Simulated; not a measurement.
# PtS2: a phonon run

Wanted: a converged phonon run for PtS2, and a check of what comes out. The structure is shown as the input types it.

Program: an electronic-structure code. Level of theory: DFT, LDA, all-electron LAPW, scalar-relativistic; harmonic phonons by finite displacements. These are calculated values, not measurements.

## Step 1: The system as given

It takes space group P-3m1 (No. 164, trigonal). The conventional cell has a = 3.562 Å, b = 3.562 Å, c = 4.527 Å, α = 90.00°, β = 90.00°, γ = 120.00°. Pt (site symmetry -3m) is surrounded by 6 S at 2.37 Å. Around S (site symmetry 3m) lie 3 Pt at 2.37 Å.

As a file:

```
CELL_PARAMETERS angstrom
3.56235 0.00000 0.00000
-1.78118 3.08509 0.00000
0.00000 0.00000 4.52672
ATOMIC_POSITIONS crystal
Pt 0.00000 0.00000 0.00000
S 0.33333 0.66667 0.26227
S 0.66667 0.33333 0.73773
```

## Step 2: The calculation

Input file input.yaml:

```yaml
crystal:
  lattice:
    - [3.56235041232, 0.0, 0.0]
    - [-1.78117520616, 3.08508595425, 0.0]
    - [0.0, 0.0, 4.52671969563]
  atoms:
    - { symbol: Pt, position: [0.0, 0.0, 0.0] }
    - { symbol: S, position: [0.333333333333, 0.666666666667, 0.26227045615] }
    - { symbol: S, position: [0.666666666667, 0.333333333333, 0.73772954385] }
kpoints:
  mp_grid: { grid: [10, 10, 8] }
scf:
  occupations: { method: fermi_dirac, width: 0.05 }
hamiltonian:
  xc: lda
  pseudopotentials: { kind: all_electron, lapw: { basis_error: 0.0005 } }
phonons:
  qmesh: [2, 2, 2]
  qpath:
    path:
      - [0.0, 0.0, 0.0]
      - [0.5, 0.0, 0.0]
      - [0.3333333333, 0.3333333333, 0.0]
      - [0.0, 0.0, 0.0]
      - [0.0, 0.0, 0.5]
      - [0.5, 0.0, 0.5]
      - [0.3333333333, 0.3333333333, 0.5]
      - [0.0, 0.0, 0.5]
      - [0.5, 0.0, 0.5]
    npoints: 6
  temperatures: { t_min: 0, t_max: 1000, t_step: 100 }
```

Started as:

```sh
dft run input.yaml --threads 2 --pin off --max-ram 6144MiB --backend cpu --events-out ev --progress --plain --runs-dir out
```

What it wrote:

```text
LAPW: plane waves up to 9.434 Å⁻¹, error target 5.0e-4 eV per atom; small_component_spin mean_spin; S in spheres of 1.005 Å, 14 of its electrons in bands, Dirac shells []; Pt in spheres of 1.298 Å, 48 of its electrons in bands, Dirac shells [] (how accurate: hamiltonian.pseudopotentials.lapw.basis_error, Limitations)
Engine: dft
Pseudopotentials: kind: all_electron
Pseudopotential: Pt, LAPW, valence charge 48, lapw/all_electron/scalar/gaussian/Pt, Koelling and Harmon's equation, gaussian nucleus
Pseudopotential: S, LAPW, valence charge 14, lapw/all_electron/scalar/gaussian/S, Koelling and Harmon's equation, gaussian nucleus
Functional definition: SPW92
  exchange = slater_x
  correlation = pw_c
Crystal: 12 atoms, lattice volume = 198.997 Å³
Basis set: ecut = 339.0921038868595 eV, 2839 PW (Γ), FFT grids on a1, a1+a2, a3, exchange–correlation at level 2
Bands: 184, of which v1, the nominal top of the filled ones, is band 152 counted from 1 (151 counted from 0)
Symmetry: 16 space group operations
k-points: 66 of 200
Non-local potential: Pt, projectors of the file, none
Non-local potential: S, projectors of the file, none
Initial density: superposition of atomic densities (chi_scale 0.1, normalization cell, long waves kept (reshape's long-wave potential 0.01 eV rms))
Initial wavefunctions: plane waves of lowest kinetic energy (no species holds an atomic orbital)
Functional: x = slater, c = lda
iter 1 solved again at ethr=3.30e-3 eV; its pass at ethr=1.00e-1 eV (dr2=1.00e1 eV) is discarded
SCF iter   1: F=—  HF=-2089370.128653 eV  |F-HF|=—  |Δ(HF+E_count)|=         —  Δρ=5.86e-2  dr2=1.00e1  ethr=3.30e-3  ⟨swp⟩=2.0  Hψ=75225  notcnv=0
preconditioner: auto → Resta (q_TF=auto, 2.928 Å⁻¹)  ε∞=5.0  [insulator: Δε(μ)=0.839 eV  Ē_g=12.366 eV  σ=0.050 eV  W_gap=1.00  n_scr=90 (ndim 8)  ℏωp=24.7 eV  f_vac=0.062  D(μ)=0.00/eV (n_scr^D=0)  ε∞_Penn≈5.0]
SCF iter   2: F=—  HF=-2089367.617283 eV  |F-HF|=—  |Δ(HF+E_count)|=    2.51e0  Δρ=3.37e-2  dr2=4.20e0  ethr=3.30e-3  ⟨swp⟩=3.0  Hψ=36271  notcnv=0
preconditioner: auto → LDOS  [metal: Δε(μ)=0.061 eV  Ē_g=12.837 eV  σ=0.050 eV  W_gap=0.30  n_scr=90 (ndim 8)  ℏωp=24.7 eV  f_vac=0.071  D(μ)=3.25/eV (n_scr^D=10)  β→1.0]
iter 3 solved again at ethr=1.83e-5 eV; its pass at ethr=1.38e-3 eV (dr2=5.55e-2 eV) is discarded
SCF iter   3: F=—  HF=-2089365.160395 eV  |F-HF|=—  |Δ(HF+E_count)|=    2.46e0  Δρ=7.42e-3  dr2=5.54e-2  ethr=1.83e-5  ⟨swp⟩=2.0  Hψ=58871  notcnv=0
SCF iter   4: F=—  HF=-2089365.142764 eV  |F-HF|=—  |Δ(HF+E_count)|=         —  Δρ=1.12e-3  dr2=1.75e-3  ethr=1.82e-5  ⟨swp⟩=2.0  Hψ=33633  notcnv=0
the basis was enlarged: its passes take 3.2 MiB over the memory plan, 2 of 2 planned eigensolver slots
SCF iter   5: F=—  HF=-2089365.125043 eV  |F-HF|=—  |Δ(HF+E_count)|=   1.77e-2  Δρ=2.76e-4  dr2=9.15e-5  ethr=5.76e-7  ⟨swp⟩=3.0  Hψ=33930  notcnv=0
SCF iter   6: F=—  HF=-2089365.124980 eV  |F-HF|=—  |Δ(HF+E_count)|=   6.37e-5  Δρ=1.09e-4  dr2=1.39e-5  ethr=3.01e-8  ⟨swp⟩=3.0  Hψ=35846  notcnv=0
SCF iter   7: F=—  HF=-2089365.124979 eV  |F-HF|=—  |Δ(HF+E_count)|=   7.47e-7  Δρ=2.31e-5  dr2=1.13e-6  ethr=4.56e-9  ⟨swp⟩=3.0  Hψ=35534  notcnv=0
SCF iter   8: F=—  HF=-2089365.124979 eV  |F-HF|=—  |Δ(HF+E_count)|=   1.48e-7  Δρ=5.27e-6  dr2=2.48e-8  ethr=3.72e-10  ⟨swp⟩=2.6  Hψ=33714  notcnv=0
[... 2 lines left out ...]
the search or the solves at the SCF's close seem to have found levels that the self-consistency loop had missed (the run counts 1). By its estimate they hold under 1e-12 electrons; where the run keeps them, the occupations were computed again with them
SCF 1 converged in 10 iterations: F = -2089365.124979 eV  dr2 = 4.53e-12
phonons: the bands overlap, so this run is a metal and interpolates without the dipole-dipole term. If the crystal is really an insulator or semiconductor, its LO-TO splitting is missing
Symmetry: 2 space group operations
k-points: 66 of 200 (time reversal used)
Initial density: handed on by an earlier stage of this run
Initial wavefunctions: plane waves of lowest kinetic energy (no species holds an atomic orbital; no wavefunctions were taken with the density)
[... 2 lines left out ...]
preconditioner: auto → LDOS  [metal: Δε(μ)=0.104 eV  Ē_g=12.583 eV  σ=0.050 eV  W_gap=0.45  n_scr=90 (ndim 8)  ℏωp=24.7 eV  f_vac=0.095  D(μ)=1.22/eV (n_scr^D=4)  β→1.0]
[... 7 lines left out ...]
SCF 2 converged in 7 iterations: F = -2089365.123843 eV  dr2 = 1.36e-10
Symmetry: 1 space group operations
k-points: 102 of 200 (time reversal used)
WARN: Davidson cushion dropped: with the persistent Ritz cushion the entry's largest phase would hold 6.20 GiB against the 6.00 GiB of host memory that it is held to; no solve now takes extra bands over from the last
[... 9 lines left out ...]
SCF 3 converged in 7 iterations: F = -2089365.124027 eV  dr2 = 4.35e-10
[... 2 lines left out ...]
preconditioner: auto → LDOS  [metal: Δε(μ)=0.102 eV  Ē_g=12.583 eV  σ=0.050 eV  W_gap=0.44  n_scr=90 (ndim 8)  ℏωp=24.7 eV  f_vac=0.095  D(μ)=1.22/eV (n_scr^D=4)  β→1.0]
[... 7 lines left out ...]
SCF 4 converged in 7 iterations: F = -2089365.124372 eV  dr2 = 2.06e-10
[... 2 lines left out ...]
preconditioner: auto → LDOS  [metal: Δε(μ)=0.102 eV  Ē_g=12.583 eV  σ=0.050 eV  W_gap=0.44  n_scr=90 (ndim 8)  ℏωp=24.7 eV  f_vac=0.094  D(μ)=1.22/eV (n_scr^D=4)  β→1.0]
[... 7 lines left out ...]
SCF 5 converged in 7 iterations: F = -2089365.124367 eV  dr2 = 2.42e-10
WARN: Davidson cushion dropped: with the persistent Ritz cushion the entry's largest phase would hold 6.20 GiB against the 6.00 GiB of host memory that it is held to; no solve now takes extra bands over from the last
[... 1 line left out ...]
SCF iter   1: F=—  HF=-2089365.124450 eV  |F-HF|=—  |Δ(HF+E_count)|=         —  Δρ=2.29e-4  dr2=1.36e-4  ethr=6.84e-8  ⟨swp⟩=8.9  Hψ=146035  notcnv=11
preconditioner: auto → LDOS  [metal: Δε(μ)=0.101 eV  Ē_g=12.580 eV  σ=0.050 eV  W_gap=0.44  n_scr=90 (ndim 8)  ℏωp=24.7 eV  f_vac=0.094  D(μ)=1.23/eV (n_scr^D=4)  β→1.0]
SCF iter   2: F=—  HF=-2089365.124458 eV  |F-HF|=—  |Δ(HF+E_count)|=   7.21e-6  Δρ=1.57e-4  dr2=2.29e-4  ethr=4.47e-8  ⟨swp⟩=3.0  Hψ=52696  notcnv=0
SCF iter   3: F=—  HF=-2089365.124417 eV  |F-HF|=—  |Δ(HF+E_count)|=   4.01e-5  Δρ=5.43e-5  dr2=4.99e-5  ethr=4.47e-8  ⟨swp⟩=3.0  Hψ=51886  notcnv=0
iter 4 solved again at ethr=2.51e-10 eV; its pass at ethr=1.64e-8 eV (dr2=7.63e-7 eV) is discarded
SCF iter   4: F=—  HF=-2089365.124412 eV  |F-HF|=—  |Δ(HF+E_count)|=   5.48e-6  Δρ=1.42e-5  dr2=7.48e-7  ethr=2.51e-10  ⟨swp⟩=3.0  Hψ=83045  notcnv=0
SCF iter   5: F=—  HF=-2089365.124412 eV  |F-HF|=—  |Δ(HF+E_count)|=   2.42e-7  Δρ=4.23e-6  dr2=7.99e-8  ethr=2.46e-10  ⟨swp⟩=3.0  Hψ=51292  notcnv=0
SCF iter   6: F=—  HF=-2089365.124412 eV  |F-HF|=—  |Δ(HF+E_count)|=   1.16e-8  Δρ=1.52e-6  dr2=4.28e-9  ethr=3.81e-11 (applied; sched 2.63e-11)  ⟨swp⟩=2.5  Hψ=48302  notcnv=0
SCF iter   7: F=-2089365.124412 eV  HF=-2089365.124412 eV  |F-HF|=4.66e-10  |Δ(HF+E_count)|=  4.66e-10  Δρ=5.17e-7  dr2=3.63e-10  ethr=3.77e-11 (applied; sched 1.41e-12)  ⟨swp⟩=2.0  Hψ=48207  notcnv=0
SCF 6 converged in 7 iterations: F = -2089365.124412 eV  dr2 = 3.63e-10
WARN: Davidson cushion dropped: with the persistent Ritz cushion the entry's largest phase would hold 6.20 GiB against the 6.00 GiB of host memory that it is held to; no solve now takes extra bands over from the last
iter 1 solved again at ethr=6.22e-8 eV; its pass at ethr=1.00e-1 eV (dr2=1.89e-4 eV) is discarded
SCF iter   1: F=—  HF=-2089365.124502 eV  |F-HF|=—  |Δ(HF+E_count)|=         —  Δρ=2.31e-4  dr2=1.40e-4  ethr=6.22e-8  ⟨swp⟩=8.9  Hψ=146851  notcnv=14
preconditioner: auto → LDOS  [metal: Δε(μ)=0.104 eV  Ē_g=12.585 eV  σ=0.050 eV  W_gap=0.45  n_scr=90 (ndim 8)  ℏωp=24.7 eV  f_vac=0.095  D(μ)=1.20/eV (n_scr^D=4)  β→1.0]
```

It took 1.8 h on 2 threads of Intel Xeon Platinum 8259CL at 2.50GHz (Skylake/Cascade Lake), shared host.

## Step 3: Diagnosis

The run was stopped at its time limit. It gives no final result.


The cure: restart with a longer limit.

## Step 4: Outcome

| quantity | value |
| --- | --- |
| ending | out of time |
| cause | time limit |

In words: Nothing from this run should be quoted.
